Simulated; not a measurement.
# SiGeH₂ (triplet): one geometry, many settings at a displaced geometry (v1)

What do other methods and options give for SiGeH₂ (triplet) at this geometry, and how long do they take?

Computed with an electronic-structure code, Gaussian basis. Level: the settings change from run to run.

25 further runs of the same task are left out: 10 that didn't finish, 15 set aside as unsound or not needed.

## 1. The geometry

The geometry is a PBE0/def2-TZVP stationary point (not a proven minimum) with its atoms shifted at random (size 0.040 Å). No spin-orbit coupling is included. The filled d shell of Ge may be among the frozen orbitals whatever the setting's name suggests; the logs give the count.

4 atoms, charge 0, spin multiplicity 3.

Atoms are counted from 1 here; the program's logs count them from 0.

Bond lengths: Si1–Ge2 2.353 Å, Si1–H3 1.500 Å, Si1–H4 1.498 Å. Angles: Ge2–Si1–H3 124.9°, Ge2–Si1–H4 125.5°, H3–Si1–H4 109.6°.

## 2. BCCD(T)/cc-pVDZ

Input file in.yaml:

```yaml
crystal:
  periodic: [false, false, false]
  atoms:
    - {symbol: Si, position_ang: [0.000673, 0.011182, 1.646784]}
    - {symbol: Ge, position_ang: [-0.000161, -0.004960, -0.706395]}
    - {symbol: H, position_ang: [0.047803, 1.246299, 2.496042]}
    - {symbol: H, position_ang: [-0.054973, -1.200413, 2.525844]}
basis:
  gaussian: {orbitals: cc-pVDZ}
magnetization: {spin_polarized: true, initial_magnetization: 2}
hamiltonian: {xc: {name: B3LYP}}
correlation: {method: bccd_t, electrons: outside_noble_gas}
```

The run is started by

```bash
dft run in.yaml --threads 1 --pin off --events-out ev --progress --plain --max-ram 2393MiB
```

Standard output (excerpt; [...] marks lines left out):

```text
Functional definition: B3LYP
  name "B3LYP"
  cite "Stephens, Devlin, Chabalowski & Frisch, J. Phys. Chem. 98, 11623 (1994) doi:10.1021/j100096a001"
  cite "Becke, Phys. Rev. A 38, 3098 (1988) doi:10.1103/PhysRevA.38.3098"
  cite "Lee, Yang & Parr, Phys. Rev. B 37, 785 (1988) doi:10.1103/PhysRevB.37.785"
  cite "Vosko, Wilk & Nusair, Can. J. Phys. 58, 1200 (1980) doi:10.1139/p80-159"
[...]
598 factors; integrals over basis functions are off by at most 1.4e-3 eV
[...]
mean field -64426.99805589 eV, -2367.6485083662 hartree, gradient 1.7e-6 eV, S^2 2.003978; 2 other end points of the search recorded, 0 dependent functions left out
19 core orbitals not correlated: weight in the atoms' cores, before any rotation towards them, 0.999 or more for the frozen orbitals, at most 0.000 for the correlated occupied ones
reference -64364.41868751 eV, -2365.3487589960 hartree; 6, 4 occupied and 30, 32 virtual orbitals, 598 factors
second order -4.18269934 eV of doubles, -0.20925707 eV of singles
cycle   1  -4.97643892 eV  change   -5.9e-1 eV  update   6.4e-2
[...]
cycle  11  -5.20829844 eV  change   -1.6e-6 eV  update   1.1e-5
perturbative correction -0.16739289 eV, -0.0061515752 hartree
Total energy: -64369.79437883 eV, -2365.5463120085 hartree
```

Run time: 3.9 s. Hardware: 1 thread of Arm Neoverse V2, shared host.

From the report: ⟨S²⟩ of the determinant 2.004 (pure triplet: 2.00); correlation -5.3757 eV; largest double amplitude 0.05.

## 3. MP2 on ROHF/STO-3G

in.yaml: that of step 2 with these lines changed.

```diff
@@ -8,5 +8,4 @@
 basis:
-  gaussian: {orbitals: cc-pVDZ}
-magnetization: {spin_polarized: true, initial_magnetization: 2}
-hamiltonian: {xc: {name: B3LYP}}
-correlation: {method: bccd_t, electrons: outside_noble_gas}
+  gaussian: {orbitals: STO-3G}
+magnetization: {spin_polarized: false, initial_magnetization: 2}
+correlation: {method: mp2, electrons: all}
```

Launched as before.

Standard output:

```text
Functional definition: HF
  name "HF"
  cite "Fock, Z. Phys. 61, 126 (1930) doi:10.1007/BF01340294"
  parent pbe
  exchange = exact_x
  correlation = 0
291 factors; integrals over basis functions are off by at most 3.2e-5 eV
mean field evaluation 1: about -63629.4278 eV, gradient 1.1e1 eV
mean field evaluation 2: about -63629.4340 eV, gradient 1.1e1 eV
mean field evaluation 4: about -63630.4461 eV, gradient 1.4e0 eV
mean field evaluation 8: about -63630.5413 eV, gradient 6.5e-4 eV
mean field evaluation 16: about -63630.4630 eV, gradient 7.1e-1 eV
mean field -63630.54073997 eV, -2338.3792418644 hartree, gradient 6.8e-6 eV, S^2 2.000000; 5 other end points of the search recorded, 0 dependent functions left out
mean field evaluation 32: about -63630.5034 eV, gradient 9.1e-1 eV
reference -63630.54073997 eV, -2338.3792418644 hartree; 25, 23 occupied and 4, 6 virtual orbitals, 291 factors
second order -1.50826743 eV of doubles, -0.02654670 eV of singles
Total energy: -63632.07555411 eV, -2338.4356452435 hartree
```

It took 0.66 s on 1 thread of Arm Neoverse V2, shared host.

## 4. BCCD(T) on ROHF/def2-SVP

in.yaml: that of step 3 with these lines changed.

```diff
@@ -8,4 +8,4 @@
 basis:
-  gaussian: {orbitals: STO-3G}
+  gaussian: {orbitals: def2-SVP, fitting: {mean_field: def2-universal-jkfit}}
 magnetization: {spin_polarized: false, initial_magnetization: 2}
-correlation: {method: mp2, electrons: all}
+correlation: {method: bccd_t, electrons: outside_noble_gas}
```

Same command.

Standard output (excerpt; [...] marks lines left out):

```text
Functional definition: HF
  name "HF"
  cite "Fock, Z. Phys. 61, 126 (1930) doi:10.1007/BF01340294"
  parent pbe
[...]
430 factors; integrals over basis functions are off by at most 3.7e-1 eV
[...]
mean field -64355.95418621 eV, -2365.0376943106 hartree, gradient 2.6e-6 eV, S^2 2.000000; 5 other end points of the search recorded, 0 dependent functions left out
[...]
determinant -64355.95418621 eV, -2365.0376943106 hartree, with singles and doubles -64360.97129820 eV, -2365.2220697756 hartree
determinant -64354.75503646 eV, -2364.9936263704 hartree, with singles and doubles -64359.74071722 eV, -2365.1768467587 hartree
determinant -64354.18887474 eV, -2364.9728203107 hartree, with singles and doubles -64359.62501706 eV, -2365.1725948562 hartree
determinant -64352.96381625 eV, -2364.9278002418 hartree, with singles and doubles -64358.06348587 eV, -2365.1152096436 hartree
19 core orbitals not correlated: weight in the atoms' cores, before any rotation towards them, 1.000 or more for the frozen orbitals, at most 0.000 for the correlated occupied ones
reference -64355.95418621 eV, -2365.0376943106 hartree; 6, 4 occupied and 35, 37 virtual orbitals, 430 factors
second order -3.99212774 eV of doubles, -0.06973015 eV of singles
cycle   1  -5.01502346 eV  change    2.1e-3 eV  update   4.0e-3
[...]
cycle   9  -5.01299639 eV  change    2.4e-6 eV  update   1.1e-5
perturbative correction -0.17139261 eV, -0.0062985624 hartree
Total energy: -64361.13857521 eV, -2365.2282170923 hartree
```

It took 4.5 s on 1 thread of Arm Neoverse V2, shared host.

From the report: correlation -5.1844 eV; largest double amplitude 0.05.

## 5. CCSD(T) on UHF/cc-pVDZ

Input file in.yaml:

```yaml
crystal:
  periodic: [false, false, false]
  atoms:
    - {symbol: Si, position_ang: [0.000673, 0.011182, 1.646784]}
    - {symbol: Ge, position_ang: [-0.000161, -0.004960, -0.706395]}
    - {symbol: H, position_ang: [0.047803, 1.246299, 2.496042]}
    - {symbol: H, position_ang: [-0.054973, -1.200413, 2.525844]}
basis:
  gaussian: {orbitals: cc-pVDZ}
magnetization: {spin_polarized: true, initial_magnetization: 2}
correlation: {method: ccsd_t, electrons: outside_noble_gas}
scf: {omitted_lower_state_checks: [cluster_reference]}
```

Launched as before.

Standard output (excerpt; [...] marks lines left out):

```text
Functional definition: HF
  name "HF"
  cite "Fock, Z. Phys. 61, 126 (1930) doi:10.1007/BF01340294"
  parent pbe
[...]
598 factors; integrals over basis functions are off by at most 1.4e-3 eV
[...]
mean field -64364.94254293 eV, -2365.3680103277 hartree, gradient 2.9e-6 eV, S^2 2.024611; 4 other end points of the search recorded, 0 dependent functions left out
19 core orbitals not correlated: weight in the atoms' cores, before any rotation towards them, 1.000 or more for the frozen orbitals, at most 0.000 for the correlated occupied ones
reference -64364.94254293 eV, -2365.3680103277 hartree; 6, 4 occupied and 30, 32 virtual orbitals, 598 factors
second order -3.90333078 eV of doubles, -0.00000000 eV of singles
cycle   1  -4.61019533 eV  change   -7.1e-1 eV  update   7.6e-2
[...]
cycle  11  -4.91189792 eV  change   -4.1e-7 eV  update   1.0e-5
perturbative correction -0.15876982 eV, -0.0058346832 hartree
Total energy: -64370.01321067 eV, -2365.5543539300 hartree
Checks for a lower state left out: cluster_reference
```

It took 1.7 s on 1 thread of Arm Neoverse V2, shared host.

From the report: ⟨S²⟩ of the determinant 2.025 (pure triplet: 2.00); correlation -5.0707 eV; T1 0.020; largest double amplitude 0.05.

## 6. MRCISD+Q(10,6)/STO-3G

Input file in.yaml:

```yaml
crystal:
  periodic: [false, false, false]
  atoms:
    - {symbol: Si, position_ang: [0.000673, 0.011182, 1.646784]}
    - {symbol: Ge, position_ang: [-0.000161, -0.004960, -0.706395]}
    - {symbol: H, position_ang: [0.047803, 1.246299, 2.496042]}
    - {symbol: H, position_ang: [-0.054973, -1.200413, 2.525844]}
basis:
  gaussian: {orbitals: STO-3G}
magnetization: {spin_polarized: false, initial_magnetization: 2}
correlation: {method: fic_mrcisd_q, electrons: outside_noble_gas, active_space: {window: {electrons: 10, orbitals: 6}}}
```

Same command.

Standard output (excerpt; [...] marks lines left out):

```text
Functional definition: HF
  name "HF"
  cite "Fock, Z. Phys. 61, 126 (1930) doi:10.1007/BF01340294"
  parent pbe
[...]
291 factors; integrals over basis functions are off by at most 3.2e-5 eV
[...]
mean field -63630.54073997 eV, -2338.3792418644 hartree, gradient 6.8e-6 eV, S^2 2.000000; 5 other end points of the search recorded, 0 dependent functions left out
reference -63630.54073997 eV, -2338.3792418644 hartree; 25, 23 occupied and 4, 6 virtual orbitals, 291 factors
state -63630.54073999 eV, -2338.3792418649 hartree
contracted CI cycle   1: correlation 0.00000000 eV, 0.0000000000 hartree, residual 7.85e0 eV
contracted CI cycle   2: correlation -1.93311687 eV, -0.0710407346 hartree, residual 1.65e0 eV
contracted CI cycle   3: correlation -2.03147976 eV, -0.0746555044 hartree, residual 3.62e-1 eV
contracted CI cycle   4: correlation -2.03736930 eV, -0.0748719406 hartree, residual 1.43e-1 eV
contracted CI cycle   5: correlation -2.03849901 eV, -0.0749134570 hartree, residual 5.96e-2 eV
contracted CI cycle   6: correlation -2.03863935 eV, -0.0749186144 hartree, residual 1.76e-2 eV
contracted CI cycle   7: correlation -2.03865318 eV, -0.0749191225 hartree, residual 6.47e-3 eV
contracted CI cycle   8: correlation -2.03865504 eV, -0.0749191909 hartree, residual 2.01e-3 eV
contracted CI cycle   9: correlation -2.03865519 eV, -0.0749191966 hartree, residual 5.38e-4 eV
state -63630.54073999 eV, -2338.3792418649 hartree; corrected -63632.74405581 eV, -2338.4602122280 hartree
Total energy: -63632.74405581 eV, -2338.4602122280 hartree
```

Wall time 0.74 s (1 thread of Arm Neoverse V2, shared host).

From the report: 36 determinants; active occupations 2.00, 2.00, 2.00, 2.00, 1.00, 1.00.

## 7. NEVPT2(4,6)/6-31G*

in.yaml: that of step 6 with these lines changed.

```diff
@@ -8,4 +8,5 @@
 basis:
-  gaussian: {orbitals: STO-3G}
+  gaussian: {orbitals: "6-31G*"}
 magnetization: {spin_polarized: false, initial_magnetization: 2}
-correlation: {method: fic_mrcisd_q, electrons: outside_noble_gas, active_space: {window: {electrons: 10, orbitals: 6}}}
+correlation: {method: sc_nevpt2, electrons: outside_noble_gas, active_space: {window: {electrons: 4, orbitals: 6}}}
+output: {forces: true}
```

Same command.

Standard output (excerpt; [...] marks lines left out):

```text
Functional definition: HF
  name "HF"
  cite "Fock, Z. Phys. 61, 126 (1930) doi:10.1007/BF01340294"
  parent pbe
[...]
539 factors; integrals over basis functions are off by at most 9.9e-4 eV
[...]
mean field -64357.38167679 eV, -2365.0901536221 hartree, gradient 2.9e-6 eV, S^2 2.000000; 2 other end points of the search recorded, 0 dependent functions left out
reference -64357.38167679 eV, -2365.0901536221 hartree; 25, 23 occupied and 33, 35 virtual orbitals, 539 factors
state -64358.20044325 eV, -2365.1202427345 hartree
state -64358.20044325 eV, -2365.1202427345 hartree; corrected -64361.05717843 eV, -2365.2252258158 hartree
[...]
Total energy: -64361.05717843 eV, -2365.2252258158 hartree
Atom 0 at     0.000673     0.011182     1.646784 Å, force    -0.000843     0.038331     0.120409 eV/Å
Atom 1 at    -0.000161    -0.004960    -0.706395 Å, force     0.000349    -0.007493    -0.128478 eV/Å
Atom 2 at     0.047803     1.246299     2.496042 Å, force    -0.009168    -0.240893     0.002210 eV/Å
Atom 3 at    -0.054973    -1.200413     2.525844 Å, force     0.009662     0.210056     0.005860 eV/Å
Dipole moment:     0.000326     0.000529     0.242624 e Å
```

It took 4.5 s on 1 thread of Arm Neoverse V2, shared host.

From the report: 225 determinants; active occupations 1.94, 1.00, 1.00, 0.03, 0.02, 0.01.

## 8. MRCISD+Q(relaxed)(8,7)/6-31G

in.yaml: that of step 7 with these lines changed.

```diff
@@ -8,5 +8,4 @@
 basis:
-  gaussian: {orbitals: "6-31G*"}
+  gaussian: {orbitals: 6-31G}
 magnetization: {spin_polarized: false, initial_magnetization: 2}
-correlation: {method: sc_nevpt2, electrons: outside_noble_gas, active_space: {window: {electrons: 4, orbitals: 6}}}
-output: {forces: true}
+correlation: {method: fic_mrcisd_q_relaxed, electrons: outside_noble_gas, active_space: {window: {electrons: 8, orbitals: 7}}}
```

Same command.

Standard output (excerpt; [...] marks lines left out):

```text
Functional definition: HF
  name "HF"
  cite "Fock, Z. Phys. 61, 126 (1930) doi:10.1007/BF01340294"
  parent pbe
[...]
454 factors; integrals over basis functions are off by at most 3.0e-4 eV
[...]
mean field -64355.08990525 eV, -2365.0059325712 hartree, gradient 8.9e-7 eV, S^2 2.000000; 4 other end points of the search recorded, 0 dependent functions left out
reference -64355.08990525 eV, -2365.0059325712 hartree; 25, 23 occupied and 21, 23 virtual orbitals, 454 factors
state -64355.89550299 eV, -2365.0355377422 hartree
contracted CI cycle   1: correlation 0.00000000 eV, 0.0000000000 hartree, residual 9.36e0 eV
contracted CI cycle   2: correlation -1.90069657 eV, -0.0698493105 hartree, residual 1.85e0 eV
contracted CI cycle   3: correlation -1.98552415 eV, -0.0729666666 hartree, residual 5.57e-1 eV
contracted CI cycle   4: correlation -1.99295694 eV, -0.0732398166 hartree, residual 2.09e-1 eV
contracted CI cycle   5: correlation -1.99398589 eV, -0.0732776301 hartree, residual 6.63e-2 eV
contracted CI cycle   6: correlation -1.99410724 eV, -0.0732820893 hartree, residual 2.32e-2 eV
contracted CI cycle   7: correlation -1.99412283 eV, -0.0732826623 hartree, residual 9.79e-3 eV
contracted CI cycle   8: correlation -1.99412545 eV, -0.0732827586 hartree, residual 4.13e-3 eV
contracted CI cycle   9: correlation -1.99412596 eV, -0.0732827775 hartree, residual 1.90e-3 eV
contracted CI cycle  10: correlation -1.99412607 eV, -0.0732827815 hartree, residual 8.11e-4 eV
state -64355.89550299 eV, -2365.0355377422 hartree; corrected -64358.00862480 eV, -2365.1131935365 hartree
Total energy: -64358.00862480 eV, -2365.1131935365 hartree
```

It took 7 s on 1 thread of Arm Neoverse V2, shared host.

From the report: 1,225 determinants; active occupations 2.00, 1.98, 1.95, 1.00, 0.99, 0.04, 0.04.

## 9. CCSD(T) on ROHF/cc-pVDZ

in.yaml: that of step 8 with these lines changed.

```diff
@@ -8,4 +8,5 @@
 basis:
-  gaussian: {orbitals: 6-31G}
+  gaussian: {orbitals: cc-pVDZ}
 magnetization: {spin_polarized: false, initial_magnetization: 2}
-correlation: {method: fic_mrcisd_q_relaxed, electrons: outside_noble_gas, active_space: {window: {electrons: 8, orbitals: 7}}}
+correlation: {method: ccsd_t, electrons: outside_noble_gas}
+scf: {lower_state_search: off}
```

Launched as before.

Standard output (excerpt; [...] marks lines left out):

```text
Functional definition: HF
  name "HF"
  cite "Fock, Z. Phys. 61, 126 (1930) doi:10.1007/BF01340294"
  parent pbe
[...]
598 factors; integrals over basis functions are off by at most 1.4e-3 eV
[...]
mean field -64364.80898464 eV, -2365.3631021512 hartree, gradient 1.6e-6 eV, S^2 2.000000; 0 other end points of the search recorded, 0 dependent functions left out
19 core orbitals not correlated: weight in the atoms' cores, before any rotation towards them, 1.000 or more for the frozen orbitals, at most 0.000 for the correlated occupied ones
reference -64364.80898464 eV, -2365.3631021512 hartree; 6, 4 occupied and 30, 32 virtual orbitals, 598 factors
second order -4.00092795 eV of doubles, -0.06879232 eV of singles
cycle   1  -4.77080340 eV  change   -7.0e-1 eV  update   7.2e-2
[...]
cycle  12  -5.03840257 eV  change   -4.9e-6 eV  update   1.2e-5
perturbative correction -0.16281637 eV, -0.0059833913 hartree
Total energy: -64370.01020358 eV, -2365.5542434217 hartree
Checks for a lower state left out: stability, starts, cluster_reference, orbital_swaps, neighbouring_geometries, increment
```

Run time: 1.1 s. Hardware: 1 thread of Arm Neoverse V2, shared host.

From the report: correlation -5.2012 eV; T1 0.019; largest double amplitude 0.05.

## 10. CCSDT(Q) on ROHF/6-31G

in.yaml: that of step 9 with these lines changed.

```diff
@@ -8,5 +8,5 @@
 basis:
-  gaussian: {orbitals: cc-pVDZ}
+  gaussian: {orbitals: 6-31G}
 magnetization: {spin_polarized: false, initial_magnetization: 2}
-correlation: {method: ccsd_t, electrons: outside_noble_gas}
-scf: {lower_state_search: off}
+correlation: {method: ccsdt_q, electrons: outside_noble_gas}
+scf: {lower_state_search: full}
```

The command is unchanged.

Standard output (excerpt; [...] marks lines left out):

```text
Functional definition: HF
  name "HF"
  cite "Fock, Z. Phys. 61, 126 (1930) doi:10.1007/BF01340294"
  parent pbe
[...]
794 factors; integrals over basis functions are off by at most 7.9e-8 eV
[...]
mean field -64355.09014700 eV, -2365.0059414555 hartree, gradient 1.2e-6 eV, S^2 2.000000; 14 other end points of the search recorded, 0 dependent functions left out
[...]
determinant -64355.09014700 eV, -2365.0059414555 hartree, with singles and doubles -64357.91781529 eV, -2365.1098563486 hartree
determinant -64354.09392803 eV, -2364.9693310837 hartree, with singles and doubles -64356.82108415 eV, -2365.0695522222 hartree
determinant -64353.36463086 eV, -2364.9425299067 hartree, with singles and doubles -64356.87193583 eV, -2365.0714209871 hartree
determinant -64352.04642498 eV, -2364.8940867344 hartree, with singles and doubles -64354.96213287 eV, -2365.0012370230 hartree
determinant -64351.93374622 eV, -2364.8899458662 hartree, with singles and doubles -64354.95364165 eV, -2365.0009249763 hartree
determinant -64351.62281350 eV, -2364.8785192994 hartree, with singles and doubles -64354.60186012 eV, -2364.9879972436 hartree
19 core orbitals not correlated: weight in the atoms' cores, before any rotation towards them, 0.999 or more for the frozen orbitals, at most 0.000 for the correlated occupied ones
reference -64355.09014700 eV, -2365.0059414555 hartree; 6, 4 occupied and 21, 23 virtual orbitals, 794 factors
second order -2.08223989 eV of doubles, -0.03310726 eV of singles
cycle   1  -2.58755533 eV  change   -4.7e-1 eV  update   7.2e-2
[...]
cycle  18  -2.90998783 eV  change   -5.5e-7 eV  update   4.0e-7
perturbative correction -0.00362092 eV, -0.0001330663 hartree
Total energy: -64358.00375575 eV, -2365.1130146019 hartree
```

It took 13 s on 1 thread of Arm Neoverse V2, shared host.

From the report: correlation -2.9136 eV; T1 0.020; largest double amplitude 0.06.

## 11. The runs in one table

Where basis and cores are those of an earlier UCCSDT(Q)/cc-pVDZ run (-64370.0598 eV), and the state is the same kind, the miss against it is given.

| level | correlated | functions | energy (eV) | from UCCSDT(Q) (meV) | time |
| --- | --- | --- | --- | --- | --- |
| BCCD(T)/cc-pVDZ (on B3LYP orbitals) | outside noble gas | 55 | -64369.7944 | 265.4 | 3.9 s |
| MP2 on ROHF/STO-3G | all | 29 | -63632.0756 |  | 0.66 s |
| BCCD(T) on ROHF/def2-SVP | outside noble gas | 60 | -64361.1386 |  | 4.5 s |
| CCSD(T) on UHF/cc-pVDZ | outside noble gas | 55 | -64370.0132 | 46.5 | 1.7 s |
| MRCISD+Q(10,6)/STO-3G | outside noble gas | 29 | -63632.7441 |  | 0.74 s |
| NEVPT2(4,6)/6-31G* | outside noble gas | 58 | -64361.0572 |  | 4.5 s |
| MRCISD+Q(relaxed)(8,7)/6-31G | outside noble gas | 46 | -64358.0086 |  | 7 s |
| CCSD(T) on ROHF/cc-pVDZ | outside noble gas | 55 | -64370.0102 | 49.6 | 1.1 s |
| CCSDT(Q) on ROHF/6-31G | outside noble gas | 46 | -64358.0038 |  | 13 s |

## 12. Outcome

```
quantity                         value
    runs                             9
quickest    MP2 on ROHF/STO-3G, 0.66 s
 slowest  CCSDT(Q) on ROHF/6-31G, 13 s
```

Total energies in different bases, with other cores or another treatment of relativity can't be set against each other. CCSDT(Q) on ROHF/6-31G took 19 times as long as MP2 on ROHF/STO-3G; the jobs differ in more than the method. Among the correlated runs with a miss given, it spans +47 to +265 meV. Cores frozen from Kohn-Sham orbitals shift the total energy.
